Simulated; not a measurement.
# Ir: a test of stability by relaxation and further scans, part 2 of 3

The task, for Ir: disturb the structure and relax it again.

DFT PBEsol, scalar-relativistic, plane waves, PAW.

## Step 5: Relaxing from there

input.yaml

```yaml
crystal:
  lattice:
    - [-0.214565915, 1.8021188081, 1.9975245129]
    - [2.0826565634, -0.2957746045, 2.0787332024]
    - [1.6685095533, 1.4691804875, 0.1183724057]
  atoms:
    - { symbol: Ir, position: [0.0, 0.0, 0.0] }
basis:
  ecutwfc: 420
kpoints:
  mp_grid: { grid: [16, 16, 16] }
hamiltonian:
  xc: pbesol
scf:
  occupations: { method: gaussian, width: 0.15 }
output:
  forces: true
  stress: true
  eigenvalues: true
relax:
  adjacent_minimum: "off"
  f_tol: 0.01
  max_steps: 80
  cell: { stress_tol: 0.1 }
```

On the command line:

```
dft run input.yaml --threads 2 --pin off --max-ram 5120MiB --backend cpu --events-out ev --progress --plain --runs-dir out
```

The log of the run:

```text
Warning: RAYON_NUM_THREADS=2 ignored (pool sized by the plan → 2); use --threads N
Engine: dft, x86_64-unknown-linux-gnu
Pseudopotentials: kind: paw
Pseudopotential: Ir, paw, valence charge 17, recommended cutoff 420 eV (normal), Ir.paw
Functional definition: PBEsol
  exchange = pbesol_x
  correlation = pbesol_c
Crystal: 1 atoms, lattice volume = 13.567 Å³
Basis set: ecut = 420 eV, 271 PW (Γ), exchange–correlation on 40×40×30 points (8 copies of the dense FFT grid, shifted against one another)
Bands: 13, of which v1, the nominal top of the filled ones, is band 9 counted from 1 (8 counted from 0)
Symmetry: 2 space group operations
Space group: P-1 (ITA 2), of the structure as read, at distance tolerance 2.4e-5 Å
k-points: 2052 of 4096
Non-local potential: Ir, projectors of the file, l = 0: 3, l = 1: 2, l = 2: 2, l = 3: 1
PAW form: soft (Blöchl's): semilocal exchange-correlation on the pseudo side does not see the compensation charge
PAW frozen core: Ir, regenerated for the run's functional, and the local potential with it (the file was generated under x = pbe(κ = 0.804, μ = 0.2195149727645171), c = pbe(β = 0.06672455060314922))
PAW one-centre angular grid: Ir, 590 points (default); XC on 64 Gauss nodes
Initial density: superposition of atomic densities (neutral atoms: chi_scale 0, normalization atom), corrected by the library's trained network
Initial wavefunctions: pseudopotential atomic-orbital guess
Functional: x = pbesol(κ = 0.804, μ = 0.12345679012345678), c = pbesol(β = 0.046)
SCF iter   1: F=—  HF=-11797.326101 eV  |F-HF|=—  |Δ(HF+E_count)|=         —  Δρ=1.13e-2  dr2=7.27e-3  ethr=1.77e-3  ⟨swp⟩=5.0  Hψ=140370  notcnv=0
preconditioner: auto → none  [metal: Δε(μ)=0.001 eV  Ē_g=14.990 eV  σ=0.150 eV  W_gap=0.00  n_scr=4 (ndim 8)  ℏωp=30.2 eV  f_vac=0.000  D(μ)=1.19/eV (n_scr^D=14)  sad-step TF]
SCF iter   2: F=—  HF=-11797.323599 eV  |F-HF|=—  |Δ(HF+E_count)|=   2.50e-3  Δρ=5.85e-3  dr2=1.91e-3  ethr=4.28e-5  ⟨swp⟩=1.0  Hψ=43213  notcnv=0
SCF iter   3: F=—  HF=-11797.322863 eV  |F-HF|=—  |Δ(HF+E_count)|=   7.37e-4  Δρ=4.13e-4  dr2=1.64e-5  ethr=1.12e-5  ⟨swp⟩=2.3  Hψ=35425  notcnv=0
SCF iter   4: F=—  HF=-11797.322860 eV  |F-HF|=—  |Δ(HF+E_count)|=   2.51e-6  Δρ=1.85e-4  dr2=4.17e-6  ethr=9.62e-8  ⟨swp⟩=2.9  Hψ=44128  notcnv=0
iter 5 did not close the SCF: its close was put off for the readings that it lacked (scf_convergence_deferred on its scf_iter line)
SCF iter   5: F=-11797.322859 eV  HF=-11797.322859 eV  |F-HF|=2.12e-8  |Δ(HF+E_count)|=   1.38e-6  Δρ=2.91e-5  dr2=6.61e-8  ethr=2.45e-8  ⟨swp⟩=2.5  Hψ=39563  notcnv=0
SCF iter   6: F=-11797.322859 eV  HF=-11797.322859 eV  |F-HF|=9.57e-10  |Δ(HF+E_count)|=  6.69e-10  Δρ=5.36e-6  dr2=2.02e-9  ethr=3.89e-10  ⟨swp⟩=2.9  Hψ=101797  notcnv=0
SCF 1 converged in 6 iterations: F = -11797.322859 eV  dr2 = 2.02e-9
relax step   1: F+E_penalty+E_count = -11797.32285867 eV  Δ(F+E_penalty+E_count) = +0.000e0 eV  max|allowed force component| = 0.000e0 eV/Å  Δτ_max = 0.0000 Å  P = +73.043 GPa  Ω = 13.567 Å³  (6 SCF iters, dr2 threshold 1.00e-7 eV, accepted)
Crystal: 1 atoms, lattice volume = 14.351 Å³
Basis set: ecut = 420 eV, 283 PW (Γ), exchange–correlation on 40×40×30 points (8 copies of the dense FFT grid, shifted against one another)
Initial density: handed on by an earlier stage of this run
Initial wavefunctions: those handed on with the density
iter 1 solved again at ethr=4.42e-5 eV; its pass at ethr=3.10e-3 eV (dr2=7.51e-3 eV) is discarded
SCF iter   1: F=—  HF=-11797.926311 eV  |F-HF|=—  |Δ(HF+E_count)|=         —  Δρ=1.17e-2  dr2=7.27e-3  ethr=4.42e-5  ⟨swp⟩=1.4  Hψ=189693  notcnv=0
preconditioner: auto → none  [metal: Δε(μ)=0.001 eV  Ē_g=14.232 eV  σ=0.150 eV  W_gap=0.00  n_scr=4 (ndim 8)  ℏωp=29.4 eV  f_vac=0.000  D(μ)=1.38/eV (n_scr^D=16)]
SCF iter   2: F=—  HF=-11797.924446 eV  |F-HF|=—  |Δ(HF+E_count)|=   1.87e-3  Δρ=3.91e-3  dr2=5.61e-4  ethr=4.28e-5  ⟨swp⟩=2.6  Hψ=39766  notcnv=0
SCF iter   3: F=—  HF=-11797.924425 eV  |F-HF|=—  |Δ(HF+E_count)|=   2.03e-5  Δρ=1.16e-3  dr2=6.28e-5  ethr=3.30e-6  ⟨swp⟩=1.2  Hψ=29434  notcnv=0
SCF iter   4: F=—  HF=-11797.924426 eV  |F-HF|=—  |Δ(HF+E_count)|=   9.63e-7  Δρ=1.25e-4  dr2=1.04e-6  ethr=3.69e-7  ⟨swp⟩=2.4  Hψ=37860  notcnv=0
SCF iter   5: F=-11797.924427 eV  HF=-11797.924426 eV  |F-HF|=4.15e-8  |Δ(HF+E_count)|=   1.83e-7  Δρ=4.28e-5  dr2=5.21e-8  ethr=5.88e-10  ⟨swp⟩=5.3  Hψ=124576  notcnv=0
SCF 2 converged in 5 iterations: F = -11797.924427 eV  dr2 = 5.21e-8
relax step   2: F+E_penalty+E_count = -11797.92442651 eV  Δ(F+E_penalty+E_count) = -6.016e-1 eV  max|allowed force component| = 0.000e0 eV/Å  Δτ_max = 0.0000 Å  P = +30.479 GPa  Ω = 14.351 Å³  energy of the carried Pulay correction = -4.510e-4 eV  (5 SCF iters, dr2 threshold 1.00e-7 eV, accepted)
Crystal: 1 atoms, lattice volume = 14.586 Å³
iter 1 solved again at ethr=6.95e-5 eV; its pass at ethr=3.10e-3 eV (dr2=1.18e-2 eV) is discarded
SCF iter   1: F=—  HF=-11798.323001 eV  |F-HF|=—  |Δ(HF+E_count)|=         —  Δρ=1.63e-2  dr2=1.16e-2  ethr=6.95e-5  ⟨swp⟩=1.0  Hψ=188103  notcnv=0
preconditioner: auto → none  [metal: Δε(μ)=0.002 eV  Ē_g=13.938 eV  σ=0.150 eV  W_gap=0.01  n_scr=4 (ndim 8)  ℏωp=29.2 eV  f_vac=0.000  D(μ)=1.54/eV (n_scr^D=18)]
SCF iter   2: F=—  HF=-11798.319543 eV  |F-HF|=—  |Δ(HF+E_count)|=   3.46e-3  Δρ=5.67e-3  dr2=1.07e-3  ethr=6.80e-5  ⟨swp⟩=2.3  Hψ=38766  notcnv=0
SCF iter   3: F=—  HF=-11798.319284 eV  |F-HF|=—  |Δ(HF+E_count)|=   2.59e-4  Δρ=1.47e-3  dr2=9.57e-5  ethr=6.32e-6  ⟨swp⟩=1.0  Hψ=26894  notcnv=0
SCF iter   4: F=—  HF=-11798.319261 eV  |F-HF|=—  |Δ(HF+E_count)|=   2.28e-5  Δρ=1.62e-4  dr2=1.68e-6  ethr=5.63e-7  ⟨swp⟩=2.6  Hψ=38839  notcnv=0
SCF iter   5: F=-11798.319261 eV  HF=-11798.319261 eV  |F-HF|=2.87e-8  |Δ(HF+E_count)|=   1.54e-7  Δρ=4.93e-5  dr2=7.78e-8  ethr=5.88e-10  ⟨swp⟩=5.6  Hψ=125737  notcnv=0
SCF 3 converged in 5 iterations: F = -11798.319261 eV  dr2 = 7.78e-8
relax step   3: F+E_penalty+E_count = -11798.31926080 eV  Δ(F+E_penalty+E_count) = -3.948e-1 eV  max|allowed force component| = 0.000e0 eV/Å  Δτ_max = 0.0000 Å  P = +10.150 GPa  Ω = 14.586 Å³  energy of the carried Pulay correction = -6.498e-4 eV  (5 SCF iters, dr2 threshold 1.00e-7 eV, accepted)
[... from here on, the SCF cycles and remarks between the steps are left out ...]
relax step   4: F+E_penalty+E_count = -11798.65947741 eV  Δ(F+E_penalty+E_count) = -3.402e-1 eV  max|allowed force component| = 0.000e0 eV/Å  Δτ_max = 0.0000 Å  P = +0.176 GPa  Ω = 14.485 Å³  energy of the carried Pulay correction = -6.991e-4 eV  (5 SCF iters, dr2 threshold 1.00e-7 eV, accepted)
relax step   5: F+E_penalty+E_count = -11798.91300163 eV  Δ(F+E_penalty+E_count) = -2.535e-1 eV  max|allowed force component| = 0.000e0 eV/Å  Δτ_max = 0.0000 Å  P = -0.999 GPa  Ω = 14.153 Å³  energy of the carried Pulay correction = -6.328e-4 eV  (5 SCF iters, dr2 threshold 1.00e-7 eV, accepted)
relax step   6: F+E_penalty+E_count = -11798.99142747 eV  Δ(F+E_penalty+E_count) = -7.843e-2 eV  max|allowed force component| = 0.000e0 eV/Å  Δτ_max = 0.0000 Å  P = -2.134 GPa  Ω = 14.016 Å³  energy of the carried Pulay correction = -6.325e-4 eV  (5 SCF iters, dr2 threshold 1.00e-7 eV, accepted)
relax step   7: F+E_penalty+E_count = -11798.99368168 eV  Δ(F+E_penalty+E_count) = -2.254e-3 eV  max|allowed force component| = 0.000e0 eV/Å  Δτ_max = 0.0000 Å  P = -0.443 GPa  Ω = 13.954 Å³  energy of the carried Pulay correction = -6.049e-4 eV  (4 SCF iters, dr2 threshold 1.00e-7 eV, accepted)
relax step   8: F+E_penalty+E_count = -11798.99377325 eV  Δ(F+E_penalty+E_count) = -9.157e-5 eV  max|allowed force component| = 0.000e0 eV/Å  Δτ_max = 0.0000 Å  P = -0.008 GPa  Ω = 13.937 Å³  energy of the carried Pulay correction = -5.979e-4 eV  (3 SCF iters, dr2 threshold 1.00e-7 eV, accepted)
relax step   9: F+E_penalty+E_count = -11799.02534053 eV  Δ(F+E_penalty+E_count) = -3.157e-2 eV  max|allowed force component| = 0.000e0 eV/Å  Δτ_max = 0.0000 Å  P = +3.622 GPa  Ω = 13.937 Å³  stress off target by 9.86e0 GPa  SCF on the basis re-selected at this cell (its energy is not comparable with the rows above)  (6 SCF iters)
relax step  10: F+E_penalty+E_count = -11799.03145477 eV  Δ(F+E_penalty+E_count) = -6.114e-3 eV  max|allowed force component| = 0.000e0 eV/Å  Δτ_max = 0.0000 Å  P = -0.085 GPa  Ω = 14.065 Å³  energy of the carried Pulay correction = -6.178e-5 eV  (4 SCF iters, dr2 threshold 1.00e-7 eV, accepted)
relax step  11: F+E_penalty+E_count = -11799.03147666 eV  Δ(F+E_penalty+E_count) = -2.189e-5 eV  max|allowed force component| = 0.000e0 eV/Å  Δτ_max = 0.0000 Å  P = +0.002 GPa  Ω = 14.061 Å³  energy of the carried Pulay correction = -6.036e-5 eV  (2 SCF iters, dr2 threshold 1.00e-7 eV, accepted)
Basis set: ecut = 420 eV, 283 PW (Γ), exchange–correlation on 40×40×40 points (8 copies of the dense FFT grid, shifted against one another)
iter 1 solved again at ethr=5.04e-8 eV; its pass at ethr=3.10e-3 eV (dr2=8.56e-6 eV) is discarded
SCF iter   1: F=—  HF=-11799.031524 eV  |F-HF|=—  |Δ(HF+E_count)|=         —  Δρ=1.17e-4  dr2=1.50e-7  ethr=5.04e-8  ⟨swp⟩=3.0  Hψ=201801  notcnv=0
SCF iter   2: F=—  HF=-11799.031525 eV  |F-HF|=—  |Δ(HF+E_count)|=   5.74e-7  Δρ=5.69e-5  dr2=3.02e-8  ethr=8.84e-10  ⟨swp⟩=1.3  Hψ=28194  notcnv=0
SCF iter   3: F=—  HF=-11799.031525 eV  |F-HF|=—  |Δ(HF+E_count)|=   1.31e-7  Δρ=3.98e-6  dr2=5.17e-10  ethr=1.77e-10  ⟨swp⟩=1.0  Hψ=26950  notcnv=0
SCF iter   4: F=-11799.031525 eV  HF=-11799.031525 eV  |F-HF|=4.00e-11  |Δ(HF+E_count)|=  3.66e-10  Δρ=1.22e-6  dr2=3.33e-11  ethr=1.00e-12  ⟨swp⟩=4.9  Hψ=93237  notcnv=0
SCF 12 converged in 4 iterations: F = -11799.031525 eV  dr2 = 3.33e-11
relax step  12: F+E_penalty+E_count = -11799.03152469 eV  Δ(F+E_penalty+E_count) = -4.803e-5 eV  max|allowed force component| = 0.000e0 eV/Å  Δτ_max = 0.0000 Å  P = -0.014 GPa  Ω = 14.061 Å³  stress off target by 1.89e-2 GPa  SCF on the basis re-selected at this cell (its energy is not comparable with the rows above)  (4 SCF iters)
basis re-selected at this cell: Δ(F+E_penalty+E_count) = -4.803e-5 eV, ΔP = -0.016 GPa vs the last step (what re-selecting the basis moved, of the pressure what is left beyond the Pulay correction that the steps carried, after the strain that the cell walked since its last selection, with what the two solves' SCF thresholds leave and, on support functions, any second-order correction that the steps lacked; it is no measure of the basis error at this ecutwfc). The dense FFT grid was sized anew with the basis: this SCF ran on 20×20×20 points, the steps before it on 20×20×18, so part of this shift can come from that change (see relax.cell in the input reference). This SCF's stress stands 1.89e-2 GPa from its target on what of the cell is left free (relax.cell.stress_tol is 1.00e-1 GPa) and its largest allowed force component is 0.00e0 eV/Å (relax.f_tol is 1.00e-2 eV/Å): within both
SCF converged after 4 iterations
Free energy (F): -11799.031525 eV
Harris-Foulkes:  -11799.031525 eV  (|F-HF|=4.00e-11)
Internal energy: -11799.017590 eV  (E = F + TS)
E sigma→0 (E₀):  -11799.024557 eV
Entropy (-TS):   -0.013935 eV (-13.935 meV/atom)
Fermi energy:    25.852754 eV
--- Per-component energies (eV) ---
  E_band       = -82.481526
  E_kinetic    = 623.521045
  E_local      = -1059.248564  (includes V_loc(G=0)·N_el)
  E_nonlocal   = 75.832332
  E_hartree    = 405.926274
  E_xc         = -266.669915
  E_vxc        = -299.921609  (∫ρ·V_xc dr)
  E_paw        = -9088.734944  (= ΣΔE_a)
  E_vpaw       = -234.517129  (= ΣTr[D̂ρ^β])
  E_aug_tail   = 0.000051  (compensation charges beyond the density's cutoff)
  E_ewald      = -2489.909154
  E_core_change = 0.265285  (= ΣΔE_core)
  E_smearing   = -0.013935  (= −TS)
  E_closure    = 0.000000  (closes the sum)
  Σ components = -11799.031525   (vs F -11799.031525, Δ=0.00e0)
--- Forces (eV/Å), atoms counted from 1 ---
  atom   1  Ir     0.00000000     0.00000000     0.00000000
  max |Σ_I F_I| component: 0.00e0 eV/Å
--- Stress (GPa, compression-positive) ---
       -0.013439       0.000923       0.000596
        0.000923      -0.018736       0.000426
        0.000596       0.000426      -0.011280
  P = ⅓ Tr σ = -0.0145 GPa (-0.145 kbar)
--- Band table (eV; the first three rows and the last of 2052) ---
  k-point 0: bands = ["-67.0545", "-23.4979", "-23.4979", "-23.4979", "14.6048", "21.9143", "21.9144", "21.9145", "24.6600", "24.6603", "39.3990", "44.9353", "44.9358"]
  k-point 1: bands = ["-67.0519", "-23.5300", "-23.5023", "-23.5023", "14.7809", "21.8190", "21.9903", "21.9905", "24.6095", "24.6098", "39.7053", "44.1353", "45.2297"]
  k-point 2: bands = ["-67.0445", "-23.6209", "-23.5148", "-23.5147", "15.2854", "21.5857", "22.1806", "22.1809", "24.5107", "24.5110", "40.5221", "42.5996", "46.0822"]
  k-point 2051: bands = ["-66.9864", "-24.3079", "-23.6120", "-23.6120", "17.6477", "21.8126", "21.8128", "25.0166", "26.7838", "26.7839", "33.1709", "39.0567", "44.9526"]
--- Relaxed structure (10 steps of the walk, 10 accepted, 2 SCFs on fresh bases) ---
  F+E_penalty+E_count = -11799.03152469 eV   max|allowed force component| = 0.000e0 eV/Å   (the final SCF, on the basis selected at the relaxed cell)
  cell:  # Å, volume = 14.0614 Å³
    - [-2.857193339839137e-6, 1.9157418947787808, 1.915703893794261]
    - [1.915714359845944, -7.388007904146621e-6, 1.9157030775075699]
    - [1.915715503615077, 1.915737700114207, -3.688911442048526e-6]
  atoms:
    - { symbol: Ir, position: [0.0, 0.0, 0.0] }
```

Wall time 2.2 min (2 threads of Intel Xeon Platinum 8488C (Sapphire Rapids), shared host); peak memory 0.77 GiB.

Relaxation path:

| step | energy from step 1 (eV/cell) | largest force component (eV/Å) | pressure (GPa) | volume (Å³) |
| --- | --- | --- | --- | --- |
| 1 | 0.0000 | 0.0000 | 73.04 | 13.57 |
| 2 | -0.6016 | 0.0000 | 30.48 | 14.35 |
| 3 | -0.9964 | 0.0000 | 10.15 | 14.59 |
| 4 | -1.3366 | 0.0000 | 0.18 | 14.48 |
| 5 | -1.5901 | 0.0000 | -1.00 | 14.15 |
| 6 | -1.6686 | 0.0000 | -2.13 | 14.02 |
| 7 | -1.6708 | 0.0000 | -0.44 | 13.95 |
| 8 | -1.6709 | 0.0000 | -0.01 | 13.94 |
| 9 | -1.7025 | 0.0000 | 3.62 | 13.94 |
| 10 | -1.7086 | 0.0000 | -0.08 | 14.06 |
| 11 | -1.7086 | 0.0000 | 0.00 | 14.06 |
| 12 | -1.7087 | 0.0000 | -0.01 | 14.06 |

Step 1 is the start. Steps 9, 12 each repeat the geometry before them on a plane-wave basis chosen anew, so the energy can jump there without any move.

|  | before | after | change |
| --- | --- | --- | --- |
| a (Å) | 2.699 | 2.709 | +0.4 % |
| b (Å) | 2.957 | 2.709 | -8.4 % |
| c (Å) | 2.226 | 2.709 | +21.7 % |
| α (°) | 60.06 | 60.00 | -0.1 % |
| β (°) | 65.14 | 60.00 | -7.9 % |
| γ (°) | 66.58 | 60.00 | -9.9 % |
| volume (Å³/atom) | 13.57 | 14.06 | +3.6 % |
| shortest distance (Å) | 2.226 | 2.709 | +21.7 % |
| space group (0.01 Å) | P-1 | Fm-3m | changed |

## Step 6: Variant: xc r2scan

input.yaml

```yaml
crystal:
  lattice:
    - [-2.8572e-06, 1.9157418948, 1.9157038938]
    - [1.9157143598, -7.388e-06, 1.9157030775]
    - [1.9157155036, 1.9157377001, -3.6889e-06]
  atoms:
    - { symbol: Ir, position: [0.0, 0.0, 0.0] }
basis:
  ecutwfc: 420
kpoints:
  mp_grid: { grid: [16, 16, 16] }
hamiltonian:
  xc: r2scan
scf:
  occupations: { method: gaussian, width: 0.15 }
output:
  forces: true
  eigenvalues: true
  stress: true
```

On the command line:

```
dft run input.yaml --threads 2 --pin off --max-ram 5120MiB --backend cpu --events-out ev --progress --plain --runs-dir out
```

The log of the run, cut to the lines that bear on the results:

```text
Warning: crystal.lattice misses the space group found at crystal.symmetry.tolerance 1.0e-5 in a digit that the deck types, which is why this is a warning: making the lattice exact moves one of its numbers by a whole unit of that number's last typed decimal, or more. The operation that it [...]
Warning: 40 symmetry operations that the atoms keep within the bar at which the run's group was sought (crystal.symmetry.tolerance 1.0e-5, or twice it) were not taken beside the 8 unitary ones that the detection took (of a slab, those that keep its plane). If the more symmetric cell is [...]
Warning: basis.ecutwfc = 420 eV is below the records' recommended 500 eV, and the density's cutoff is lower with it unless basis.ecutrho_ratio is high enough to keep the records' density cutoff: compare with a run at a higher cutoff
[...]
Warning: RAYON_NUM_THREADS=2 ignored (pool sized by the plan → 2); use --threads N
[...]
SCF iter   6: F=-11948.715463 eV  HF=-11948.715463 eV  |F-HF|=1.03e-9  |Δ(HF+E_count)|=   2.81e-8  Δρ=8.79e-6  dr2=7.24e-9  dr2_τ=5.99e-10  ethr=5.88e-10  ⟨swp⟩=5.3  Hψ=27961  notcnv=0
[...]
SCF converged after 6 iterations
Free energy (F): -11948.715463 eV
[...]
E sigma→0 (E₀):  -11948.708752 eV
Entropy (-TS):   -0.013422 eV (-13.422 meV/atom)
Fermi energy:    25.777772 eV
[...]
--- Forces (eV/Å), atoms counted from 1 ---
  atom   1  Ir     0.00000000    -0.00000000    -0.00000000
[...]
--- Stress (GPa, compression-positive) ---
        4.227955      -0.000000       0.000000
       -0.000000       4.222483      -0.000000
        0.000000      -0.000000       4.230185
  P = ⅓ Tr σ = 4.2269 GPa (42.269 kbar)
--- Band table (eV; the first three rows and the last of 621) ---
  k-point 0: bands = ["-69.1681", "-24.9942", "-24.9942", "-24.9942", "14.2038", "21.7416", "21.7418", "21.7419", "24.4835", "24.4838", "40.0123", "45.8443", "45.8450"]
[...]
```

Wall time 5.6 s (2 threads of Intel Xeon Platinum 8488C (Sapphire Rapids), shared host); peak memory 0.45 GiB.

```
    run     ending   energy change  pressure (GPa)  gap (eV)  force (eV/Å)  cycles     time
 step 5  converged               -             0.0      0.00          0.00       -  2.2 min
variant  converged  not comparable             4.2      0.00          0.00       6    5.6 s
```

After a change of functional the difference of the totals has no physical meaning; the pressure goes from 0.0 to 4.2 GPa. The cutoff is under what these potentials recommend, as the log warns, so basis error is mixed in.

(Continued in part 3 of 3.)
